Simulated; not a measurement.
# CdS: substituted relatives, part 2 of 4

What happens to the structure of CdS under Cd → Ag; Cd → Ag, S → Cl? Each swap replaces an element on all its sites; cell and atoms are relaxed again.

DFT PBE, scalar-relativistic, plane waves, PAW. Earlier steps stand in the parts before.

## 5. Relaxing cell and atoms (AgS)

Contents of input.yaml:

```yaml
crystal:
  lattice:
    - [4.2081989437, 0.0, 0.0]
    - [-2.1040994719, 3.6444071894, 0.0]
    - [0.0, 0.0, 6.849723149]
  atoms:
    - { symbol: Ag, position: [0.6666666667, 0.3333333333, 0.5002641353] }
    - { symbol: Ag, position: [0.3333333333, 0.6666666667, 0.0002641353] }
    - { symbol: S, position: [0.6666666667, 0.3333333333, 0.8767358647] }
    - { symbol: S, position: [0.3333333333, 0.6666666667, 0.3767358647] }
basis:
  ecutwfc: 420
kpoints:
  mp_grid: { grid: [12, 12, 6] }
hamiltonian:
  xc: pbe
scf:
  occupations: { method: gaussian, width: 0.1 }
output:
  forces: true
  stress: true
  eigenvalues: true
relax:
  adjacent_minimum: "off"
  f_tol: 0.01
  max_steps: 60
  cell: { stress_tol: 0.1 }
```

Command:

```bash
> dft run input.yaml --threads 1 --pin off --max-ram 2560MiB --backend cpu --events-out ev --progress --plain --runs-dir out
```

Standard output:

```text
Warning: RAYON_NUM_THREADS=1 ignored (pool sized by the plan → 1); use --threads N
Engine: dft, x86_64-unknown-linux-gnu
Pseudopotentials: kind: paw
Pseudopotential: Ag, paw, valence charge 19, recommended cutoff 420 eV (normal), Ag.paw
Pseudopotential: S, paw, valence charge 6, recommended cutoff 420 eV (normal), S.paw
Functional definition: PBE
  parameter kappa = 0.804
  parameter beta = 0.06672455060314922
  exchange = pbe_x(kappa = kappa, mu = beta*pi^2/3)
  correlation = pbe_c(beta = beta)
Crystal: 4 atoms, lattice volume = 105.050 Å³
Basis set: ecut = 420 eV, 1997 PW (Γ), exchange–correlation on 60×60×96 points (8 copies of the dense FFT grid, shifted against one another)
Bands: 30, of which v1, the nominal top of the filled ones, is band 25 counted from 1 (24 counted from 0)
Symmetry: 12 space group operations
Space group: P63mc (ITA 186), of the structure as read, at distance tolerance 4.7e-5 Å
k-points: 76 of 864 (time reversal used)
Non-local potential: Ag, projectors of the file, l = 0: 3, l = 1: 2, l = 2: 2, l = 3: 1
Non-local potential: S, projectors of the file, l = 0: 2, l = 1: 2, l = 2: 2
PAW form: soft (Blöchl's): semilocal exchange-correlation on the pseudo side does not see the compensation charge
PAW one-centre angular grid: Ag, 590 points (default); XC on 64 Gauss nodes
PAW one-centre angular grid: S, 110 points (default); XC on 64 Gauss nodes
Initial density: superposition of atomic densities (neutral atoms: chi_scale 0, normalization atom), corrected by the library's trained network
Initial wavefunctions: pseudopotential atomic-orbital guess
Functional: x = pbe(κ = 0.804, μ = 0.2195149727645171), c = pbe(β = 0.06672455060314922)
SCF iter   1: F=—  HF=-16984.366848 eV  |F-HF|=—  |Δ(HF+E_count)|=         —  Δρ=1.32e-3  dr2=1.20e-3  ethr=1.77e-3  ⟨swp⟩=5.3  Hψ=8688  notcnv=0
preconditioner: auto → LDOS  [metal: Δε(μ)=0.007 eV  Ē_g=8.427 eV  σ=0.100 eV  W_gap=0.04  n_scr=22 (ndim 8)  ℏωp=21.1 eV  f_vac=0.142  D(μ)=5.41/eV (n_scr^D=42)  β→1.0]
SCF iter   2: F=—  HF=-16984.369511 eV  |F-HF|=—  |Δ(HF+E_count)|=   2.66e-3  Δρ=5.21e-4  dr2=1.93e-4  ethr=2.41e-6  ⟨swp⟩=3.3  Hψ=5879  notcnv=0
SCF iter   3: F=—  HF=-16984.369519 eV  |F-HF|=—  |Δ(HF+E_count)|=   8.10e-6  Δρ=1.75e-4  dr2=4.12e-5  ethr=3.86e-7  ⟨swp⟩=2.0  Hψ=3489  notcnv=0
SCF iter   4: F=—  HF=-16984.369578 eV  |F-HF|=—  |Δ(HF+E_count)|=   5.93e-5  Δρ=8.41e-5  dr2=1.29e-5  ethr=8.25e-8  ⟨swp⟩=2.0  Hψ=3301  notcnv=0
SCF iter   5: F=—  HF=-16984.369577 eV  |F-HF|=—  |Δ(HF+E_count)|=   1.75e-6  Δρ=5.11e-5  dr2=4.22e-6  ethr=2.58e-8  ⟨swp⟩=2.0  Hψ=3385  notcnv=0
SCF iter   6: F=—  HF=-16984.369576 eV  |F-HF|=—  |Δ(HF+E_count)|=   8.99e-7  Δρ=1.65e-5  dr2=4.38e-7  ethr=8.44e-9  ⟨swp⟩=2.1  Hψ=3240  notcnv=0
SCF iter   7: F=-16984.369576 eV  HF=-16984.369576 eV  |F-HF|=5.97e-9  |Δ(HF+E_count)|=   9.49e-8  Δρ=4.20e-6  dr2=2.80e-8  ethr=2.00e-10  ⟨swp⟩=4.7  Hψ=8146  notcnv=0
SCF 1 converged in 7 iterations: F = -16984.369576 eV  dr2 = 2.80e-8
relax step   1: F+E_penalty+E_count = -16984.36957555 eV  Δ(F+E_penalty+E_count) = +0.000e0 eV  max|allowed force component| = 5.007e-2 eV/Å  Δτ_max = 0.0000 Å  P = -5.315 GPa  Ω = 105.050 Å³  (7 SCF iters, dr2 threshold 1.00e-7 eV, accepted)
Crystal: 4 atoms, lattice volume = 93.989 Å³
Basis set: ecut = 420 eV, 1811 PW (Γ), exchange–correlation on 60×60×96 points (8 copies of the dense FFT grid, shifted against one another)
Initial density: handed on by an earlier stage of this run
Initial wavefunctions: those handed on with the density
iter 1 solved again at ethr=1.61e-4 eV; its pass at ethr=3.10e-3 eV (dr2=8.06e-2 eV) is discarded
SCF iter   1: F=—  HF=-16984.628234 eV  |F-HF|=—  |Δ(HF+E_count)|=         —  Δρ=8.30e-3  dr2=8.70e-2  ethr=1.61e-4  ⟨swp⟩=1.0  Hψ=10826  notcnv=0
preconditioner: auto → LDOS  [metal: Δε(μ)=0.002 eV  Ē_g=8.881 eV  σ=0.100 eV  W_gap=0.01  n_scr=22 (ndim 8)  ℏωp=22.3 eV  f_vac=0.093  D(μ)=4.49/eV (n_scr^D=36)  β→1.0]
SCF iter   2: F=—  HF=-16984.613702 eV  |F-HF|=—  |Δ(HF+E_count)|=   1.45e-2  Δρ=3.38e-3  dr2=2.10e-2  ethr=1.61e-4  ⟨swp⟩=2.3  Hψ=3283  notcnv=0
SCF iter   3: F=—  HF=-16984.610595 eV  |F-HF|=—  |Δ(HF+E_count)|=   3.11e-3  Δρ=3.18e-3  dr2=9.40e-3  ethr=4.19e-5  ⟨swp⟩=2.6  Hψ=3843  notcnv=0
SCF iter   4: F=—  HF=-16984.608371 eV  |F-HF|=—  |Δ(HF+E_count)|=   2.22e-3  Δρ=3.35e-4  dr2=1.13e-4  ethr=1.88e-5  ⟨swp⟩=2.2  Hψ=3480  notcnv=0
SCF iter   5: F=—  HF=-16984.608483 eV  |F-HF|=—  |Δ(HF+E_count)|=   1.11e-4  Δρ=6.64e-5  dr2=2.91e-6  ethr=2.26e-7  ⟨swp⟩=2.0  Hψ=3603  notcnv=0
SCF iter   6: F=-16984.608485 eV  HF=-16984.608485 eV  |F-HF|=1.94e-7  |Δ(HF+E_count)|=   2.09e-6  Δρ=1.64e-5  dr2=2.28e-7  ethr=8.00e-10  ⟨swp⟩=7.0  Hψ=11123  notcnv=0
SCF 2 converged in 6 iterations: F = -16984.608485 eV  dr2 = 2.28e-7
relax step   2: F+E_penalty+E_count = -16984.60848482 eV  Δ(F+E_penalty+E_count) = -2.389e-1 eV  max|allowed force component| = 6.468e-2 eV/Å  Δτ_max = 0.0135 Å  P = -0.778 GPa  Ω = 93.989 Å³  energy of the carried Pulay correction = +2.015e-3 eV  (6 SCF iters, dr2 threshold 4.00e-7 eV, accepted)
Crystal: 4 atoms, lattice volume = 91.981 Å³
Basis set: ecut = 420 eV, 1787 PW (Γ), exchange–correlation on 60×60×96 points (8 copies of the dense FFT grid, shifted against one another)
iter 1 solved again at ethr=8.88e-6 eV; its pass at ethr=3.10e-3 eV (dr2=4.44e-3 eV) is discarded
SCF iter   1: F=—  HF=-16984.622405 eV  |F-HF|=—  |Δ(HF+E_count)|=         —  Δρ=2.21e-3  dr2=4.46e-3  ethr=8.88e-6  ⟨swp⟩=1.1  Hψ=12345  notcnv=0
preconditioner: auto → LDOS  [metal: Δε(μ)=0.027 eV  Ē_g=9.070 eV  σ=0.100 eV  W_gap=0.15  n_scr=22 (ndim 8)  ℏωp=22.6 eV  f_vac=0.091  D(μ)=3.98/eV (n_scr^D=34)  β→1.0]
SCF iter   2: F=—  HF=-16984.621688 eV  |F-HF|=—  |Δ(HF+E_count)|=   7.17e-4  Δρ=7.70e-4  dr2=8.72e-4  ethr=8.88e-6  ⟨swp⟩=2.5  Hψ=3476  notcnv=0
SCF iter   3: F=—  HF=-16984.621567 eV  |F-HF|=—  |Δ(HF+E_count)|=   1.21e-4  Δρ=6.42e-4  dr2=4.48e-4  ethr=1.74e-6  ⟨swp⟩=2.0  Hψ=3468  notcnv=0
SCF iter   4: F=—  HF=-16984.621460 eV  |F-HF|=—  |Δ(HF+E_count)|=   1.08e-4  Δρ=1.62e-4  dr2=3.51e-5  ethr=8.96e-7  ⟨swp⟩=2.0  Hψ=3392  notcnv=0
SCF iter   5: F=—  HF=-16984.621553 eV  |F-HF|=—  |Δ(HF+E_count)|=   9.34e-5  Δρ=3.79e-5  dr2=1.08e-6  ethr=7.02e-8  ⟨swp⟩=2.0  Hψ=3483  notcnv=0
SCF iter   6: F=-16984.621553 eV  HF=-16984.621553 eV  |F-HF|=2.07e-8  |Δ(HF+E_count)|=   1.63e-8  Δρ=9.42e-6  dr2=5.23e-8  ethr=8.00e-10  ⟨swp⟩=5.1  Hψ=9491  notcnv=0
SCF 3 converged in 6 iterations: F = -16984.621553 eV  dr2 = 5.23e-8
relax step   3: F+E_penalty+E_count = -16984.62155303 eV  Δ(F+E_penalty+E_count) = -1.307e-2 eV  max|allowed force component| = 7.007e-2 eV/Å  Δτ_max = 0.0184 Å  P = +0.355 GPa  Ω = 91.981 Å³  energy of the carried Pulay correction = +2.405e-3 eV  (6 SCF iters, dr2 threshold 4.00e-7 eV, accepted)
Crystal: 4 atoms, lattice volume = 91.879 Å³
Basis set: ecut = 420 eV, 1823 PW (Γ), exchange–correlation on 60×60×96 points (8 copies of the dense FFT grid, shifted against one another)
iter 1 solved again at ethr=4.92e-6 eV; its pass at ethr=3.10e-3 eV (dr2=2.46e-3 eV) is discarded
SCF iter   1: F=—  HF=-16984.630023 eV  |F-HF|=—  |Δ(HF+E_count)|=         —  Δρ=2.76e-3  dr2=2.53e-3  ethr=4.92e-6  ⟨swp⟩=2.0  Hψ=12053  notcnv=0
preconditioner: auto → LDOS  [metal: Δε(μ)=0.031 eV  Ē_g=9.080 eV  σ=0.100 eV  W_gap=0.17  n_scr=22 (ndim 8)  ℏωp=22.6 eV  f_vac=0.089  D(μ)=3.37/eV (n_scr^D=22)  β→1.0]
SCF iter   2: F=—  HF=-16984.630196 eV  |F-HF|=—  |Δ(HF+E_count)|=   1.74e-4  Δρ=8.40e-4  dr2=7.70e-4  ethr=4.92e-6  ⟨swp⟩=2.0  Hψ=3499  notcnv=0
SCF iter   3: F=—  HF=-16984.629954 eV  |F-HF|=—  |Δ(HF+E_count)|=   2.42e-4  Δρ=3.18e-4  dr2=1.11e-4  ethr=1.54e-6  ⟨swp⟩=2.0  Hψ=3564  notcnv=0
SCF iter   4: F=—  HF=-16984.629881 eV  |F-HF|=—  |Δ(HF+E_count)|=   7.27e-5  Δρ=9.44e-5  dr2=1.20e-5  ethr=2.23e-7  ⟨swp⟩=2.0  Hψ=3405  notcnv=0
SCF iter   5: F=—  HF=-16984.629879 eV  |F-HF|=—  |Δ(HF+E_count)|=   2.30e-6  Δρ=3.18e-5  dr2=1.26e-6  ethr=2.40e-8  ⟨swp⟩=2.6  Hψ=3431  notcnv=0
SCF iter   6: F=-16984.629879 eV  HF=-16984.629879 eV  |F-HF|=3.22e-8  |Δ(HF+E_count)|=   3.26e-7  Δρ=6.23e-6  dr2=4.98e-8  ethr=8.00e-10  ⟨swp⟩=5.1  Hψ=9436  notcnv=0
SCF 4 converged in 6 iterations: F = -16984.629879 eV  dr2 = 4.98e-8
relax step   4: F+E_penalty+E_count = -16984.62987869 eV  Δ(F+E_penalty+E_count) = -8.326e-3 eV  max|allowed force component| = 4.953e-4 eV/Å  Δτ_max = 0.0408 Å  P = +0.010 GPa  Ω = 91.879 Å³  energy of the carried Pulay correction = +2.425e-3 eV  (6 SCF iters, dr2 threshold 4.00e-7 eV, accepted)
Crystal: 4 atoms, lattice volume = 91.988 Å³
iter 1 solved again at ethr=2.99e-7 eV; its pass at ethr=3.10e-3 eV (dr2=1.49e-4 eV) is discarded
SCF iter   1: F=—  HF=-16984.630186 eV  |F-HF|=—  |Δ(HF+E_count)|=         —  Δρ=3.12e-4  dr2=3.84e-5  ethr=2.99e-7  ⟨swp⟩=2.8  Hψ=10682  notcnv=0
preconditioner: auto → LDOS  [metal: Δε(μ)=0.016 eV  Ē_g=9.065 eV  σ=0.100 eV  W_gap=0.09  n_scr=22 (ndim 8)  ℏωp=22.6 eV  f_vac=0.090  D(μ)=3.48/eV (n_scr^D=34)  β→1.0]
SCF iter   2: F=—  HF=-16984.630160 eV  |F-HF|=—  |Δ(HF+E_count)|=   2.62e-5  Δρ=1.21e-4  dr2=1.64e-5  ethr=7.67e-8  ⟨swp⟩=2.0  Hψ=3561  notcnv=0
SCF iter   3: F=—  HF=-16984.630154 eV  |F-HF|=—  |Δ(HF+E_count)|=   5.63e-6  Δρ=3.03e-5  dr2=8.23e-7  ethr=3.29e-8  ⟨swp⟩=2.0  Hψ=3506  notcnv=0
SCF iter   4: F=-16984.630154 eV  HF=-16984.630154 eV  |F-HF|=2.29e-10  |Δ(HF+E_count)|=   1.94e-7  Δρ=4.51e-6  dr2=1.64e-8  ethr=9.55e-11  ⟨swp⟩=3.0  Hψ=9213  notcnv=0
SCF 5 converged in 4 iterations: F = -16984.630154 eV  dr2 = 1.64e-8
relax step   5: F+E_penalty+E_count = -16984.63015425 eV  Δ(F+E_penalty+E_count) = -2.756e-4 eV  max|allowed force component| = 1.604e-3 eV/Å  Δτ_max = 0.0042 Å  P = +0.001 GPa  Ω = 91.988 Å³  energy of the carried Pulay correction = +2.403e-3 eV  (4 SCF iters, dr2 threshold 4.77e-8 eV, accepted)
Basis set: ecut = 420 eV, 1823 PW (Γ), exchange–correlation on 54×54×96 points (8 copies of the dense FFT grid, shifted against one another)
Initial wavefunctions: pseudopotential atomic-orbital guess (no wavefunctions were taken with the density)
iter 1 solved again at ethr=1.48e-7 eV; its pass at ethr=3.10e-3 eV (dr2=7.40e-5 eV) is discarded
SCF iter   1: F=—  HF=-16984.627644 eV  |F-HF|=—  |Δ(HF+E_count)|=         —  Δρ=2.65e-4  dr2=1.01e-5  ethr=1.48e-7  ⟨swp⟩=3.0  Hψ=14513  notcnv=0
preconditioner: auto → LDOS  [metal: Δε(μ)=0.016 eV  Ē_g=9.065 eV  σ=0.100 eV  W_gap=0.09  n_scr=22 (ndim 8)  ℏωp=22.6 eV  f_vac=0.090  D(μ)=3.47/eV (n_scr^D=34)  β→1.0]
SCF iter   2: F=—  HF=-16984.627567 eV  |F-HF|=—  |Δ(HF+E_count)|=   7.70e-5  Δρ=1.06e-4  dr2=6.65e-6  ethr=2.03e-8  ⟨swp⟩=2.0  Hψ=4174  notcnv=0
SCF iter   3: F=—  HF=-16984.627566 eV  |F-HF|=—  |Δ(HF+E_count)|=   2.26e-7  Δρ=1.63e-5  dr2=2.57e-7  ethr=1.33e-8  ⟨swp⟩=2.0  Hψ=4164  notcnv=0
SCF iter   4: F=—  HF=-16984.627568 eV  |F-HF|=—  |Δ(HF+E_count)|=   1.18e-6  Δρ=8.76e-6  dr2=9.58e-8  ethr=5.14e-10  ⟨swp⟩=2.0  Hψ=3481  notcnv=0
SCF iter   5: F=—  HF=-16984.627567 eV  |F-HF|=—  |Δ(HF+E_count)|=   1.65e-8  Δρ=5.38e-6  dr2=2.77e-8  ethr=1.92e-10  ⟨swp⟩=1.0  Hψ=2280  notcnv=0
SCF iter   6: F=—  HF=-16984.627567 eV  |F-HF|=—  |Δ(HF+E_count)|=   3.93e-9  Δρ=1.11e-6  dr2=1.21e-9  ethr=5.53e-11  ⟨swp⟩=2.3  Hψ=3276  notcnv=0
SCF iter   7: F=-16984.627567 eV  HF=-16984.627567 eV  |F-HF|=3.64e-12  |Δ(HF+E_count)|=  1.60e-10  Δρ=1.09e-7  dr2=1.12e-11  ethr=1.00e-12  ⟨swp⟩=3.0  Hψ=8917  notcnv=0
SCF 6 converged in 7 iterations: F = -16984.627567 eV  dr2 = 1.12e-11
relax step   6: F+E_penalty+E_count = -16984.62756749 eV  Δ(F+E_penalty+E_count) = +2.587e-3 eV  max|allowed force component| = 1.282e-3 eV/Å  Δτ_max = 0.0000 Å  P = +0.001 GPa  Ω = 91.988 Å³  stress off target by 8.71e-3 GPa  SCF on the basis re-selected at this cell (its energy is not comparable with the rows above)  (7 SCF iters)
basis re-selected at this cell: Δ(F+E_penalty+E_count) = +2.587e-3 eV, ΔP = -0.000 GPa vs the last step (what re-selecting the basis moved, of the pressure what is left beyond the Pulay correction that the steps carried, after the strain that the cell walked since its last selection, with what the two solves' SCF thresholds leave and, on support functions, any second-order correction that the steps lacked; it is no measure of the basis error at this ecutwfc). The dense FFT grid was sized anew with the basis: this SCF ran on 27×27×48 points, the steps before it on 30×30×48, so part of this shift can come from that change (see relax.cell in the input reference). This SCF's stress stands 8.71e-3 GPa from its target on what of the cell is left free (relax.cell.stress_tol is 1.00e-1 GPa) and its largest allowed force component is 1.28e-3 eV/Å (relax.f_tol is 1.00e-2 eV/Å): within both
SCF converged after 7 iterations
Free energy (F): -16984.627567 eV
Harris-Foulkes:  -16984.627567 eV  (|F-HF|=3.64e-12)
Internal energy: -16984.610191 eV  (E = F + TS)
E sigma→0 (E₀):  -16984.618879 eV
Entropy (-TS):   -0.017376 eV (-4.344 meV/atom)
Fermi energy:    7.386923 eV
--- Per-component energies (eV) ---
  E_band       = -798.507008
  E_kinetic    = 1262.261522
  E_local      = -6849.119343  (includes V_loc(G=0)·N_el)
  E_nonlocal   = 217.346363
  E_hartree    = 3020.975285
  E_xc         = -560.863850
  E_vxc        = -640.523144  (∫ρ·V_xc dr)
  E_paw        = -9003.310792  (= ΣΔE_a)
  E_vpaw       = -830.423907  (= ΣTr[D̂ρ^β])
  E_aug_tail   = 0.000637  (compensation charges beyond the density's cutoff)
  E_ewald      = -5071.900013
  E_smearing   = -0.017376  (= −TS)
  E_closure    = 0.000000  (closes the sum)
  Σ components = -16984.627567   (vs F -16984.627567, Δ=0.00e0)
--- Forces (eV/Å), atoms counted from 1 ---
  atom   1  Ag     0.00000000    -0.00000000    -0.00128148
  atom   2  Ag    -0.00000000     0.00000000    -0.00128148
  atom   3  S     -0.00000000     0.00000000     0.00128184
  atom   4  S      0.00000000    -0.00000000     0.00128184
  max |Σ_I F_I| component: 7.22e-7 eV/Å
--- Stress (GPa, compression-positive) ---
        0.005610      -0.000000      -0.000000
       -0.000000       0.005610      -0.000000
       -0.000000      -0.000000      -0.008710
  P = ⅓ Tr σ = 0.0008 GPa (0.008 kbar)
--- Band table (eV; the first three rows and the last of 76) ---
  k-point 0: bands = ["-83.9014", "-83.9013", "-47.3781", "-47.3764", "-47.3755", "-47.3755", "-47.3753", "-47.3753", "-5.3403", "-4.8668", "2.3258", "2.5456", "2.5456", "2.7911", "2.7911", "2.9587", "3.7555", "3.7555", "3.9163", "3.9163", "4.0450", "7.4680", "7.4680", "8.3295", "8.4459", "8.4459", "9.6235", "11.9359", "14.5437", "15.3117"]
  k-point 1: bands = ["-83.9014", "-83.9013", "-47.3780", "-47.3765", "-47.3755", "-47.3755", "-47.3753", "-47.3753", "-5.3102", "-4.9003", "2.3231", "2.5588", "2.5588", "2.7707", "2.7707", "2.7792", "3.7686", "3.7686", "3.9086", "3.9086", "4.3996", "7.5289", "7.5289", "7.8356", "8.3748", "8.3748", "10.0776", "11.8973", "14.4374", "15.2079"]
  k-point 2: bands = ["-83.9014", "-83.9013", "-47.3776", "-47.3768", "-47.3754", "-47.3754", "-47.3753", "-47.3753", "-5.2269", "-4.9903", "2.3305", "2.5340", "2.5969", "2.5969", "2.7185", "2.7185", "3.8029", "3.8029", "3.8845", "3.8845", "5.1430", "6.9647", "7.6982", "7.6982", "8.1854", "8.1854", "10.8007", "11.7495", "14.2882", "14.7496"]
  k-point 75: bands = ["-83.9013", "-83.9013", "-47.3775", "-47.3775", "-47.3768", "-47.3768", "-47.3766", "-47.3766", "-4.6764", "-4.6764", "2.6817", "2.6817", "2.6920", "2.6920", "3.3792", "3.3792", "3.7605", "3.7605", "4.3837", "4.3837", "4.4535", "4.4535", "5.8750", "5.8750", "6.7982", "6.7982", "12.9417", "12.9417", "13.9863", "13.9863"]
--- Relaxed structure (5 steps of the walk, 5 accepted, 1 SCFs on fresh bases) ---
  F+E_penalty+E_count = -16984.62756749 eV   max|allowed force component| = 1.282e-3 eV/Å   (the final SCF, on the basis selected at the relaxed cell)
  cell:  # Å, volume = 91.9879 Å³
    - [3.9313679664364285, 2.6968446886630584e-11, -1.4840600748984058e-33]
    - [-1.9656839832415696, 3.4046645305448306, 6.319923236676107e-36]
    - [-3.1611793176002016e-33, -6.372177044930121e-34, 6.8724690622907545]
  atoms:
    - { symbol: Ag, position: [0.6666666666666666, 0.3333333333333334, 0.5102596085480534] }
    - { symbol: Ag, position: [0.33333333333333337, 0.6666666666666667, 0.010259608548053509] }
    - { symbol: S, position: [0.6666666666666666, 0.3333333333333334, 0.8667403914519465] }
    - { symbol: S, position: [0.33333333333333337, 0.6666666666666667, 0.36674039145194653] }
```

Run time: 1.8 min. Hardware: 1 thread of Intel Xeon Platinum 8488C (Sapphire Rapids), shared host; peak memory 0.53 GiB.

Relaxation path:

```csv
step,E - E(step 1) (eV/cell),largest force component (eV/Å),pressure (GPa),volume (Å³)
1,0.0000,0.0501,-5.31,105.05
2,-0.2389,0.0647,-0.78,93.99
3,-0.2520,0.0701,0.36,91.98
4,-0.2603,0.0005,0.01,91.88
5,-0.2606,0.0016,0.00,91.99
6,-0.2580,0.0013,0.00,91.99
```

Step 1 is the start. Step 6 repeats the geometry before it on a plane-wave basis chosen anew for that cell, so its energy need not be comparable with the rows above.

|  | before | after | change |
| --- | --- | --- | --- |
| a (Å) | 4.208 | 3.931 | -6.6 % |
| b (Å) | 4.208 | 3.931 | -6.6 % |
| c (Å) | 6.850 | 6.872 | +0.3 % |
| volume (Å³/atom) | 26.26 | 23.00 | -12.4 % |
| shortest distance (Å) | 2.573 | 2.450 | -4.8 % |
| space group (0.01 Å) | P6_3mc | P6_3mc | same |

Forces and stress were held to the start's 12 operations: a distortion of lower symmetry was not tested.

## 6. Changing settings: xc_grid 1

Contents of input.yaml:

```yaml
crystal:
  lattice:
    - [3.9313679664, 0.0, 0.0]
    - [-1.9656839832, 3.4046645305, 0.0]
    - [0.0, 0.0, 6.8724690623]
  atoms:
    - { symbol: Ag, position: [0.6666666667, 0.3333333333, 0.5102596085] }
    - { symbol: Ag, position: [0.3333333333, 0.6666666667, 0.0102596085] }
    - { symbol: S, position: [0.6666666667, 0.3333333333, 0.8667403915] }
    - { symbol: S, position: [0.3333333333, 0.6666666667, 0.3667403915] }
basis:
  ecutwfc: 420
  xc_grid: 1
kpoints:
  mp_grid: { grid: [12, 12, 6] }
hamiltonian:
  xc: pbe
scf:
  occupations: { method: gaussian, width: 0.1 }
output:
  forces: true
  eigenvalues: true
  stress: true
```

Command:

```bash
> dft run input.yaml --threads 1 --pin off --max-ram 2560MiB --backend cpu --events-out ev --progress --plain --runs-dir out
```

Standard output, shortened:

```text
Warning: RAYON_NUM_THREADS=1 ignored (pool sized by the plan → 1); use --threads N
[...]
Pseudopotentials: kind: paw
Pseudopotential: Ag, paw, valence charge 19, recommended cutoff 420 eV (normal), Ag.paw
Pseudopotential: S, paw, valence charge 6, recommended cutoff 420 eV (normal), S.paw
Functional definition: PBE
[...]
Crystal: 4 atoms, lattice volume = 91.988 Å³
Basis set: ecut = 420 eV, 1823 PW (Γ)
[...]
--- Forces (eV/Å), atoms counted from 1 ---
  atom   1  Ag    -0.00000000     0.00000000    -0.00107085
  atom   2  Ag     0.00000000    -0.00000000    -0.00107085
  atom   3  S     -0.00000000    -0.00000000     0.00186618
  atom   4  S      0.00000000     0.00000000     0.00186618
[...]
--- Stress (GPa, compression-positive) ---
        0.005282       0.000000       0.000000
       -0.000000       0.005282      -0.000000
        0.000000      -0.000000      -0.009153
  P = ⅓ Tr σ = 0.0005 GPa (0.005 kbar)
--- Band table (eV; the first three rows and the last of 76) ---
[...]
```

Wall time 15 s (1 thread of Intel Xeon Platinum 8488C (Sapphire Rapids), shared host); peak memory 0.46 GiB.

```csv
run,ending,energy change,pressure (GPa),gap (eV),force (eV/Å),cycles,time
step 5,converged,0,0.0,0.00,0.00,-,1.8 min
variant,converged,0.0 meV/atom,0.0,0.00,0.00,7,15 s
```

Changing the numerical grids hardly moves the energy: 0.0 meV/atom.

(Continued in part 3 of 4.)
